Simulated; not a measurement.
**Zr: energies, forces and stress near the listed structure**

A set of self-consistent runs on Zr under moves of single atoms, random distortions, further strains and shifts, distortions that keep the symmetry, other functionals, to map its energy surface near the listed cell.

Method: DFT PBE, scalar-relativistic, plane waves, PAW.

1 further run of the same task is left out (set aside as unsound or not needed).

## (1) Starting point

The structure is hexagonal, space group P6_3/mmc (No. 194). Conventional cell: a = 3.232 Å, b = 3.232 Å, c = 5.147 Å, α = 90.00°, β = 90.00°, γ = 120.00°. Zr (site symmetry -6m2) is surrounded by 12 Zr at 3.18 to 3.23 Å.

Coordinates:

```
Zr
1.0
     3.23200    0.00000    0.00000
    -1.61600    2.79899    0.00000
     0.00000    0.00000    5.14700
Zr
2
Cartesian
  0.0000 1.8660 1.2868
  1.6160 0.9330 3.8603
```

The structure comes from the Crystallography Open Database.

## (2) A distortion that keeps the symmetry

Against the listed cell: strain xx, yy, zz, yz, xz, xy = +2.2, +2.2, -6.8, +0.0, +0.0, +0.0 %.

The input, input.yaml:

```yaml
crystal:
  lattice:
    - [3.3044596226, 0.0, 0.0]
    - [-1.6522298113, 2.8617459789, 0.0]
    - [0.0, 0.0, 4.79916574]
  atoms:
    - { symbol: Zr, position: [0.3333333333, 0.6666666667, 0.25] }
    - { symbol: Zr, position: [0.6666666667, 0.3333333333, 0.75] }
basis:
  ecutwfc: 420
kpoints:
  mp_grid: { grid: [15, 15, 8] }
hamiltonian:
  xc: pbe
scf:
  occupations: { method: gaussian, width: 0.1 }
output:
  forces: true
  stress: true
  eigenvalues: true
```

On the command line:

```sh
$ dft run input.yaml --threads 1 --pin off --max-ram 1331MiB --backend cpu --events-out ev --progress --plain --runs-dir out
```

Standard output, shortened:

```text
Warning: RAYON_NUM_THREADS=1 ignored (pool sized by the plan → 1); use --threads N
[...]
Pseudopotentials: kind: paw
Pseudopotential: Zr, paw, valence charge 12, recommended cutoff 420 eV (normal), Zr.paw
Functional definition: PBE
[...]
Crystal: 2 atoms, lattice volume = 45.383 Å³
Basis set: ecut = 420 eV, 917 PW (Γ), exchange–correlation on 48×48×72 points (8 copies of the dense FFT grid, shifted against one another)
Bands: 16, of which v1, the nominal top of the filled ones, is band 12 counted from 1 (11 counted from 0)
Symmetry: 24 space group operations
Space group: P63/mmc (ITA 194), of the structure as read, at distance tolerance 3.6e-5 Å
k-points: 135 of 1800
[...]
SCF iter   1: F=—  HF=-8367.571879 eV  |F-HF|=—  |Δ(HF+E_count)|=         —  Δρ=4.03e-3  dr2=4.53e-3  ethr=1.77e-3  ⟨swp⟩=4.8  Hψ=9171  notcnv=0
[...]
SCF iter   6: F=-8367.570877 eV  HF=-8367.570877 eV  |F-HF|=5.82e-11  |Δ(HF+E_count)|=   1.85e-8  Δρ=1.09e-6  dr2=3.69e-10  ethr=9.58e-11  ⟨swp⟩=1.9  Hψ=6904  notcnv=0
[...]
SCF converged after 6 iterations
Free energy (F): -8367.570877 eV
[...]
E sigma→0 (E₀):  -8367.565468 eV
Entropy (-TS):   -0.010817 eV (-5.408 meV/atom)
Fermi energy:    14.436494 eV
[...]
--- Forces (eV/Å), atoms counted from 1 ---
  atom   1  Zr     0.00000000     0.00000000     0.00000000
  atom   2  Zr    -0.00000000    -0.00000000     0.00000000
[...]
--- Stress (GPa, compression-positive) ---
        0.586970       0.000000       0.000000
        0.000000       0.586970      -0.000000
        0.000000      -0.000000       9.944779
  P = ⅓ Tr σ = 3.7062 GPa (37.062 kbar)
--- Band table (eV; the first three rows and the last of 135) ---
  k-point 0: bands = ["-34.3899", "-34.1530", "-13.0556", "-12.1280", "-12.1280", "-11.8893", "-11.8893", "-11.7811", "8.7523", "11.3088", "15.0943", "15.0943", "15.9528", "15.9528", "16.0419", "16.0419"]
[...]
```

Run time: 9.8 s. Hardware: 1 thread of an x86-64 CPU, shared host; peak memory 0.39 GiB.

## (3) One atom moved

What differs from the listed cell: atom 1 (Zr) moved by 0.04 Å.

The input, input.yaml:

```yaml
crystal:
  lattice:
    - [3.2319982225, 0.0, 0.0]
    - [-1.6159991112, 2.7989925656, 0.0]
    - [0.0, 0.0, 5.147]
  atoms:
    - { symbol: Zr, position: [0.345621599, 0.6784709138, 0.2543734214] }
    - { symbol: Zr, position: [0.6666666667, 0.3333333333, 0.75] }
basis:
  ecutwfc: 420
kpoints:
  mp_grid: { grid: [15, 15, 8] }
hamiltonian:
  xc: pbe
scf:
  occupations: { method: gaussian, width: 0.1 }
output:
  forces: true
  stress: true
  eigenvalues: true
  populations: true
```

On the command line:

```sh
$ dft run input.yaml --threads 1 --pin off --max-ram 1331MiB --backend cpu --events-out ev --progress --plain --runs-dir out
```

Standard output, shortened:

```text
Warning: RAYON_NUM_THREADS=1 ignored (pool sized by the plan → 1); use --threads N
[...]
[... 3 set-up lines as earlier in the session ...]
[...]
Crystal: 2 atoms, lattice volume = 46.562 Å³
Basis set: ecut = 420 eV, 929 PW (Γ), exchange–correlation on 48×48×72 points (8 copies of the dense FFT grid, shifted against one another)
Bands: 16, of which v1, the nominal top of the filled ones, is band 12 counted from 1 (11 counted from 0)
Symmetry: 2 space group operations
Space group: P-1 (ITA 2), of the structure as read, at distance tolerance 3.6e-5 Å
k-points: 901 of 1800
[...]
SCF iter   1: F=—  HF=-8367.674802 eV  |F-HF|=—  |Δ(HF+E_count)|=         —  Δρ=3.16e-3  dr2=2.09e-3  ethr=1.77e-3  ⟨swp⟩=4.8  Hψ=61069  notcnv=0
[...]
SCF iter   6: F=-8367.674267 eV  HF=-8367.674267 eV  |F-HF|=1.16e-9  |Δ(HF+E_count)|=   1.33e-8  Δρ=2.89e-6  dr2=3.07e-9  ethr=2.58e-10  ⟨swp⟩=2.0  Hψ=45606  notcnv=0
[...]
SCF converged after 6 iterations
Free energy (F): -8367.674267 eV
[...]
E sigma→0 (E₀):  -8367.669302 eV
Entropy (-TS):   -0.009930 eV (-4.965 meV/atom)
Fermi energy:    14.026950 eV
[...]
--- Forces (eV/Å), atoms counted from 1 ---
  atom   1  Zr    -0.01888180    -0.03120795    -0.09221320
  atom   2  Zr     0.01888180     0.03120795     0.09221320
[...]
--- Stress (GPa, compression-positive) ---
        0.076569      -0.121665       0.003756
       -0.121665       0.500519       0.007299
        0.003756       0.007299       0.809649
  P = ⅓ Tr σ = 0.4622 GPa (4.622 kbar)
--- Band table (eV; the first three rows and the last of 901) ---
  k-point 0: bands = ["-34.8170", "-34.6615", "-13.3498", "-12.4842", "-12.4700", "-12.3403", "-12.3399", "-12.3304", "8.3585", "10.9773", "14.8470", "14.8897", "14.9886", "15.1993", "15.5304", "15.5951"]
[...]
--- Löwdin populations: 2 sites ---
  site symbol       q [e]
     0     Zr     11.9295
     1     Zr     11.9295
  spilling = 0.005878 (of n_electrons = 24.000000)
```

It took 86 s on 1 thread of an x86-64 CPU, shared host; peak memory 0.77 GiB.

Per atom:

| atom | Löwdin electrons |
| --- | --- |
| Zr1 | 11.93 |
| Zr2 | 11.93 |

## (4) A change within the space group

What differs from the listed cell: strain xx, yy, zz, yz, xz, xy = -3.2, -3.2, +2.8, +0.0, +0.0, +0.0 %.

The input, input.yaml:

```yaml
crystal:
  lattice:
    - [3.1270875602, 0.0, 0.0]
    - [-1.5635437801, 2.7081372669, 0.0]
    - [0.0, 0.0, 5.28874838]
  atoms:
    - { symbol: Zr, position: [0.3333333333, 0.6666666667, 0.25] }
    - { symbol: Zr, position: [0.6666666667, 0.3333333333, 0.75] }
basis:
  ecutwfc: 420
kpoints:
  mp_grid: { grid: [15, 15, 8] }
hamiltonian:
  xc: pbe
scf:
  occupations: { method: gaussian, width: 0.1 }
output:
  forces: true
  stress: true
  eigenvalues: true
  populations: true
```

On the command line:

```sh
$ dft run input.yaml --threads 1 --pin off --max-ram 1331MiB --backend cpu --events-out ev --progress --plain --runs-dir out
```

Standard output, shortened:

```text
Warning: RAYON_NUM_THREADS=1 ignored (pool sized by the plan → 1); use --threads N
[...]
[... 3 set-up lines as earlier in the session ...]
[...]
Crystal: 2 atoms, lattice volume = 44.788 Å³
Basis set: ecut = 420 eV, 881 PW (Γ), exchange–correlation on 48×48×72 points (8 copies of the dense FFT grid, shifted against one another)
Bands: 16, of which v1, the nominal top of the filled ones, is band 12 counted from 1 (11 counted from 0)
[... 2 set-up lines as earlier in the session ...]
k-points: 135 of 1800
[...]
SCF iter   1: F=—  HF=-8367.629524 eV  |F-HF|=—  |Δ(HF+E_count)|=         —  Δρ=2.86e-3  dr2=1.26e-3  ethr=1.77e-3  ⟨swp⟩=4.8  Hψ=9152  notcnv=0
[...]
SCF iter   6: F=-8367.629262 eV  HF=-8367.629262 eV  |F-HF|=1.64e-9  |Δ(HF+E_count)|=   3.18e-9  Δρ=3.97e-6  dr2=4.07e-9  ethr=3.04e-10  ⟨swp⟩=2.1  Hψ=8246  notcnv=0
[...]
SCF converged after 6 iterations
Free energy (F): -8367.629262 eV
[...]
E sigma→0 (E₀):  -8367.623950 eV
Entropy (-TS):   -0.010624 eV (-5.312 meV/atom)
Fermi energy:    14.621619 eV
[...]
--- Forces (eV/Å), atoms counted from 1 ---
  atom   1  Zr     0.00000000    -0.00000000     0.00000000
  atom   2  Zr    -0.00000000     0.00000000    -0.00000000
[...]
--- Stress (GPa, compression-positive) ---
        5.316312       0.000000       0.000000
       -0.000000       5.316312       0.000000
        0.000000       0.000000       1.169603
  P = ⅓ Tr σ = 3.9341 GPa (39.341 kbar)
--- Band table (eV; the first three rows and the last of 135) ---
  k-point 0: bands = ["-34.0813", "-33.9375", "-12.6116", "-11.6293", "-11.6293", "-11.6063", "-11.5143", "-11.5143", "8.9362", "11.4878", "15.1507", "15.4957", "15.6153", "15.6153", "16.2069", "16.2069"]
[...]
--- Löwdin populations: 2 sites ---
  site symbol       q [e]
     0     Zr     11.9374
     1     Zr     11.9374
  spilling = 0.005215 (of n_electrons = 24.000000)
```

Wall time 13 s (1 thread of an x86-64 CPU, shared host); peak memory 0.38 GiB.

Site by site:

| atom | Löwdin electrons |
| --- | --- |
| Zr1 | 11.94 |
| Zr2 | 11.94 |

## (5) A single atom displaced

The change: atom 1 (Zr) moved by 0.09 Å.

The input, input.yaml:

```yaml
crystal:
  lattice:
    - [3.2319982225, 0.0, 0.0]
    - [-1.6159991112, 2.7989925656, 0.0]
    - [0.0, 0.0, 5.147]
  atoms:
    - { symbol: Zr, position: [0.3338116896, 0.6482421805, 0.2370254517] }
    - { symbol: Zr, position: [0.6666666667, 0.3333333333, 0.75] }
basis:
  ecutwfc: 420
kpoints:
  mp_grid: { grid: [15, 15, 8] }
hamiltonian:
  xc: pbe
scf:
  occupations: { method: gaussian, width: 0.1 }
output:
  forces: true
  stress: true
  eigenvalues: true
```

On the command line:

```sh
$ dft run input.yaml --threads 1 --pin off --max-ram 1331MiB --backend cpu --events-out ev --progress --plain --runs-dir out
```

Standard output, shortened:

```text
Warning: RAYON_NUM_THREADS=1 ignored (pool sized by the plan → 1); use --threads N
[...]
[... 3 set-up lines as earlier in the session ...]
[...]
Crystal: 2 atoms, lattice volume = 46.562 Å³
Basis set: ecut = 420 eV, 929 PW (Γ), exchange–correlation on 48×48×72 points (8 copies of the dense FFT grid, shifted against one another)
Bands: 16, of which v1, the nominal top of the filled ones, is band 12 counted from 1 (11 counted from 0)
[... 2 set-up lines as earlier in the session ...]
k-points: 901 of 1800
[...]
SCF iter   1: F=—  HF=-8367.665637 eV  |F-HF|=—  |Δ(HF+E_count)|=         —  Δρ=3.39e-3  dr2=2.96e-3  ethr=1.77e-3  ⟨swp⟩=4.8  Hψ=61153  notcnv=0
[...]
SCF iter   6: F=-8367.664941 eV  HF=-8367.664941 eV  |F-HF|=1.46e-9  |Δ(HF+E_count)|=   1.91e-8  Δρ=3.09e-6  dr2=3.72e-9  ethr=2.67e-10  ⟨swp⟩=2.1  Hψ=45600  notcnv=0
[...]
SCF converged after 6 iterations
Free energy (F): -8367.664941 eV
[...]
E sigma→0 (E₀):  -8367.660030 eV
Entropy (-TS):   -0.009820 eV (-4.910 meV/atom)
Fermi energy:    14.025424 eV
[...]
--- Forces (eV/Å), atoms counted from 1 ---
  atom   1  Zr    -0.02981682     0.04718323     0.28980851
  atom   2  Zr     0.02981682    -0.04718323    -0.28980851
[...]
--- Stress (GPa, compression-positive) ---
        0.705708      -0.221370      -0.022153
       -0.221370       0.058114       0.027978
       -0.022153       0.027978       1.035400
  P = ⅓ Tr σ = 0.5997 GPa (5.997 kbar)
--- Band table (eV; the first three rows and the last of 901) ---
  k-point 0: bands = ["-34.8192", "-34.6607", "-13.3563", "-12.4899", "-12.4676", "-12.3424", "-12.3388", "-12.3268", "8.3609", "10.9724", "14.8283", "14.8920", "14.8933", "15.2924", "15.4955", "15.5844"]
[...]
```

Wall time 68 s (1 thread of an x86-64 CPU, shared host); peak memory 0.8 GiB.

[end of part 1 of 2]
